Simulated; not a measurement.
**GaPPt5 (P4/mmm): relaxation of the ions**

The task is a relaxation of the ions, for GaPPt5 (P4/mmm).

All numbers are computed with the Python package of the program. Level of theory: DFT PBEsol, plane waves, PAW.

## 1. Starting point

The structure is tetragonal, space group P4/mmm (No. 123). Conventional cell: a = 3.918 Å, b = 3.918 Å, c = 6.885 Å, α = 90.00°, β = 90.00°, γ = 90.00°. Around Ga (site symmetry 4/mmm) lie 12 Pt at 2.77 to 2.80 Å. P (site symmetry 4/mmm) has 8 Pt at 2.43 Å as nearest neighbours. Pt (site symmetry 2mm) is surrounded by 2 P at 2.43 Å and 7 Pt at 2.77 to 2.89 Å and 2 Ga at 2.80 Å. Pt (site symmetry 4/mmm) has 4 Ga at 2.77 Å and 8 Pt at 2.80 Å as nearest neighbours.

The script holds or builds the structure itself.

## 2. The code

Contents of relax.py:

```python
# -*- coding: utf-8 -*-
"""Geometry optimisation of GaPPt5 from a disturbed start."""

from pathlib import Path

import dft as az
from ase import Atoms
from ase.io import write
from ase.neighborlist import neighbor_list
import numpy as np


def main():
    vectors = np.array([
        [3.91763036, 0.0, 0.0],
        [0.0, 3.91763036, 0.0],
        [0.0, 0.0, 6.88459791],
    ])
    cell = (
        az.Lattice.of(vectors)
        .atom("Ga", (0.5, 0.5, 0.0))
        .atom("P", (0.0, 0.0, 0.5))
        .atom("Pt", (0.0, 0.5, 0.28991813))
        .atom("Pt", (0.0, 0.5, 0.71008187))
        .atom("Pt", (0.5, 0.0, 0.28991813))
        .atom("Pt", (0.5, 0.0, 0.71008187))
        .atom("Pt", (0.0, 0.0, 0.0))
    )

    calculation = (
        cell.calculation()
        .occupations("cold", width=0.1)
        .functional("pbesol")
        .kpoints(8, 8, 5)
        .relax(force_tolerance=0.01, max_steps=100)
        .density()
        .electron_localization_function()
        .output_files(volumetric_format="npy")
    )
    steps = []


    def collect(event):
        if event["event"] == "relax_step":
            steps.append(event["data"])


    outcome = calculation.session().plan().execute(on_event=collect)
    rep = outcome.report
    for s in steps:
        flag = "" if s["accepted"] else "  (rejected)"
        print("step %2d  E = %.5f eV  largest force component = %.4f eV/A%s" % (s["step"], s["lagrangian_ev"], s["allowed_force_max_ev_ang"], flag))

    first, last = steps[0], steps[-1]
    symbols = [site.symbol for site in outcome.lattice.sites]
    print(f"energy gained {first['lagrangian_ev'] - last['lagrangian_ev']:.4f} eV in {len(steps) - 1} steps")

    final = Atoms(symbols, positions=last["positions_ang"], cell=outcome.lattice.cell_ang, pbc=True)
    i, j, d = neighbor_list("ijd", final, 4.5)
    print("neighbours within 1.2 times the shortest distance of each atom (A)")
    for atom in range(len(final)):
        near = [m for m in np.argsort(d) if i[m] == atom]
        shell = [m for m in near if d[m] < 1.2 * d[near[0]]]
        print(f"{symbols[atom]}{atom} ({len(shell)}):", ", ".join(f"{symbols[j[m]]} {d[m]:.3f}" for m in shell))

    relaxed = Atoms(symbols, positions=[site.position_ang for site in outcome.lattice.sites], cell=outcome.lattice.cell_ang, pbc=True)
    write("relaxed.cif", relaxed, format="cif")

    print("%-22s %14.5f eV" % ("F = E - TS", rep["free_energy_ev"]))
    print("%-22s %14.5f eV" % ("E", rep["internal_energy_ev"]))
    print("%-22s %14.5f eV" % ("Harris-Foulkes", rep["harris_foulkes_ev"]))
    print("%-22s %14.5f eV" % ("Fermi level", rep["fermi_energy_ev"]))

    rho = outcome.density()
    total = sum(ch.density_e_per_ang3 for ch in rho.channels[:2]) if len(rho.channels) < 3 else rho.channels[0].density_e_per_ang3
    print("grid", rho.dims, "electrons", round(float(total.mean() * rho.cell_volume_ang3), 4))
    print(f"density range {total.min():.4f} to {total.max():.4f} e/A^3")
    print(np.array2string(total[:: max(rho.dims[0] // 8, 1), :: max(rho.dims[1] // 8, 1), 0], precision=3, suppress_small=True))

    # ELF is 0.5 in a uniform gas and nears 1 where pairs localise
    folder = Path(outcome.write_results("elf"))
    elf = np.load(folder / "elf.npy")
    peak = np.unravel_index(elf.argmax(), elf.shape)
    print(f"largest ELF {elf.max():.3f} at grid fractions", np.round(np.array(peak) / elf.shape, 3))
    for level in (0.2, 0.5, 0.7, 0.8, 0.9):
        print(f"share of the cell with ELF over {level}: {np.mean(elf > level):.3f}")


if __name__ == "__main__":
    main()
```

## 3. The input behind the calls

The engine receives this input:

```yaml
crystal:
  lattice:
    - [3.91763036, 0.0, 0.0]
    - [0.0, 3.91763036, 0.0]
    - [0.0, 0.0, 6.88459791]
  atoms:
    - { symbol: Ga, position: [0.5, 0.5, 0.0] }
    - { symbol: P, position: [0.0, 0.0, 0.5] }
    - { symbol: Pt, position: [0.0, 0.5, 0.28991813] }
    - { symbol: Pt, position: [0.0, 0.5, 0.71008187] }
    - { symbol: Pt, position: [0.5, 0.0, 0.28991813] }
    - { symbol: Pt, position: [0.5, 0.0, 0.71008187] }
    - { symbol: Pt, position: [0.0, 0.0, 0.0] }
kpoints:
  mp_grid:
    grid: [8, 8, 5]
hamiltonian:
  xc: pbesol
scf:
  occupations:
    method: cold
    width: 0.1
relax:
  f_tol: 0.01
  max_steps: 100
output:
  write_density: true
  volumetric_format: npy
  elf: true
```

## 4. Running it

On the command line:

```bash
$ python relax.py
```

Standard output:

```text
DeckWarning: basis.ecutwfc = 420 eV, auto-derived from the records' recommended cutoffs: set by Ga (normal level)
step  1  E = -66405.73728 eV  largest force component = 0.0453 eV/A
step  2  E = -66405.73761 eV  largest force component = 0.0064 eV/A
step  3  E = -66405.73761 eV  largest force component = 0.0064 eV/A
energy gained 0.0003 eV in 2 steps
neighbours within 1.2 times the shortest distance of each atom (A)
Ga0 (12): Pt 2.770, Pt 2.770, Pt 2.770, Pt 2.770, Pt 2.800, Pt 2.800, Pt 2.800, Pt 2.800, Pt 2.800, Pt 2.800, Pt 2.800, Pt 2.800
P1 (8): Pt 2.432, Pt 2.432, Pt 2.432, Pt 2.432, Pt 2.432, Pt 2.432, Pt 2.432, Pt 2.432
Pt2 (11): P 2.432, P 2.432, Pt 2.770, Pt 2.770, Pt 2.770, Pt 2.770, Pt 2.800, Ga 2.800, Pt 2.800, Ga 2.800, Pt 2.884
Pt3 (11): P 2.432, P 2.432, Pt 2.770, Pt 2.770, Pt 2.770, Pt 2.770, Pt 2.800, Ga 2.800, Pt 2.800, Ga 2.800, Pt 2.884
Pt4 (11): P 2.432, P 2.432, Pt 2.770, Pt 2.770, Pt 2.770, Pt 2.770, Pt 2.800, Pt 2.800, Ga 2.800, Ga 2.800, Pt 2.884
Pt5 (11): P 2.432, P 2.432, Pt 2.770, Pt 2.770, Pt 2.770, Pt 2.770, Ga 2.800, Ga 2.800, Pt 2.800, Pt 2.800, Pt 2.884
Pt6 (12): Ga 2.770, Ga 2.770, Ga 2.770, Ga 2.770, Pt 2.800, Pt 2.800, Pt 2.800, Pt 2.800, Pt 2.800, Pt 2.800, Pt 2.800, Pt 2.800
F = E - TS               -66405.73761 eV
E                        -66405.73651 eV
Harris-Foulkes           -66405.73761 eV
Fermi level                  20.17156 eV
grid (27, 27, 48) electrons 108.0
density range 0.0297 to 46.8455 e/A^3
[[11.969  8.217  1.549  0.28   0.138  0.138  0.28   1.549  8.217]
 [ 8.217  4.99   0.94   0.256  0.153  0.153  0.256  0.94   4.99 ]
 [ 1.549  0.94   0.397  0.251  0.248  0.248  0.251  0.397  0.94 ]
 [ 0.28   0.256  0.251  0.423  1.094  1.094  0.423  0.251  0.256]
 [ 0.138  0.153  0.248  1.094 18.625 18.625  1.094  0.248  0.153]
 [ 0.138  0.153  0.248  1.094 18.625 18.625  1.094  0.248  0.153]
 [ 0.28   0.256  0.251  0.423  1.094  1.094  0.423  0.251  0.256]
 [ 1.549  0.94   0.397  0.251  0.248  0.248  0.251  0.397  0.94 ]
 [ 8.217  4.99   0.94   0.256  0.153  0.153  0.256  0.94   4.99 ]]
largest ELF 0.749 at grid fractions [0.185 0.    0.438]
share of the cell with ELF over 0.2: 0.879
share of the cell with ELF over 0.5: 0.142
share of the cell with ELF over 0.7: 0.008
share of the cell with ELF over 0.8: 0.000
share of the cell with ELF over 0.9: 0.000
```

(Warnings from the package without file and line.)

Wall time 72 s (1 thread of Arm Neoverse N1, shared host); peak memory 0.67 GiB.

It wrote relaxed.cif:

```cif
data_image0
_chemical_formula_structural       GaPPt5
_chemical_formula_sum              "Ga1 P1 Pt5"
_cell_length_a       3.91763036
_cell_length_b       3.91763036
_cell_length_c       6.88459791
_cell_angle_alpha    90.0
_cell_angle_beta     90.0
_cell_angle_gamma    90.0

_space_group_name_H-M_alt    "P 1"
_space_group_IT_number       1

loop_
  _space_group_symop_operation_xyz
  'x, y, z'

loop_
  _atom_site_type_symbol
  _atom_site_label
  _atom_site_symmetry_multiplicity
  _atom_site_fract_x
  _atom_site_fract_y
  _atom_site_fract_z
  _atom_site_occupancy
  Ga  Ga1       1.0  0.5  0.5  4.995441505714902e-37  1.0000
  P   P1        1.0  1.225722584164864e-34  1.7118417469088518e-35  0.5  1.0000
  Pt  Pt1       1.0  0.0  0.5  0.29051573109434553  1.0000
  Pt  Pt2       1.0  0.0  0.5  0.7094842689056546  1.0000
  Pt  Pt3       1.0  0.5  0.0  0.29051573109434553  1.0000
  Pt  Pt4       1.0  0.5  0.0  0.7094842689056546  1.0000
  Pt  Pt5       1.0  0.0  0.0  0.0  1.0000
```

## 5. What the engine kept of the run

From the engine's report, whether the script printed it or not:

```
                                                                  item         value
                                                     SCF cycles in all            14
                                                       k-points solved            45
                                                           plane waves          2087
                                                                 bands            65
                                                     valence electrons           108
                                                      free energy (eV)  -66405.73761
                                                      Fermi level (eV)        20.172
lowest empty less highest filled level on the mesh, by band count (eV)        -0.969
```

## 6. Path of the relaxation

The steps of the relaxation:

| step | energy from step 1 (eV/cell) | largest force component (eV/Å) |
| --- | --- | --- |
| 1 | 0.0000 | 0.0453 |
| 2 | -0.0003 | 0.0064 |
| 3 | -0.0003 | 0.0063 |

Step 1 is the start.

## 7. Fields in real space

Density in a lattice plane of the grid's cell (edges 3.92 and 6.88 Å, at 0.000 of the third edge), which holds P and Pt.

Ten even steps from ' ' (0.04 e/Å³) to '@' (11.95 e/Å³):
```
##**--..              ..--**
--::..                  ..::
                            
          ..------..        
        ..--##%%##--..      
        ..==%%@@%%==..      
        ..::++##++::..      
            ..::..          
                            
                            
                            
            ..::..          
        ..::++##++::..      
        ..==%%@@%%==..      
        ..--##%%##--..      
          ..------..        
                            
--::..                  ..::
##**--..              ..--**
@@%%==..              ..==%%
```
Columns run along the first of these edges and rows up along the second, over one cell in 14 and 20 even steps from the bottom left corner. Atoms in the plane (fractional): P at (0.00, 0.50), Pt at (0.50, 0.29), Pt at (0.50, 0.71), Pt at (1.00, 1.00).

ELF in the same plane.

Ten even steps from '0' (0.01) to '9' (0.71):
```
99853322233589
87543333333457
44333344433334
22333578753332
12235899985322
23336999996333
66655789875566
79985467645899
02996433346992
00697433347960
02996433346992
79985467645899
66655789875566
23336999996333
12235899985322
22333578753332
44333344433334
87543333333457
99853322233589
99964221224699
```
Columns run along the first of these edges and rows up along the second, over one cell in 14 and 20 even steps from the bottom left corner. Atoms in the plane (fractional): P at (0.00, 0.50), Pt at (0.50, 0.29), Pt at (0.50, 0.71), Pt at (1.00, 1.00).

Both are smooth fields of the valence electrons: close to the nuclei they are not physical.

The highest ELF values outside the cores: 0.75 in the shell around P, 0.8 Å from P.

## 8. What came out

```
                     quantity                                value
                  free energy  -66405.7376 eV (-9486.5339 eV/atom)
      moves of the relaxation                                    1
                energy gained                         0.0 meV/atom
 last largest force component                          0.0063 eV/Å
highest ELF outside the cores          0.75, in the shell around P
```

In words: After 1 move the largest shift is 0.004 Å. The start was already close to the minimum. Reading the output:
- No spin polarisation was allowed.
- An absolute Fermi energy rests on an arbitrary zero of the periodic potential and has no direct meaning.
- Energies along a relaxation are free energies. A last row that repeats the one before re-solves the same geometry more tightly.
- Spin-orbit coupling, which matters for elements this heavy, is left out.
- The fields are valence quantities on the plane-wave grid; their values near the nuclei depend on the potentials.
- The structure comes from a database of computed cells and needn't be a stable or known phase.
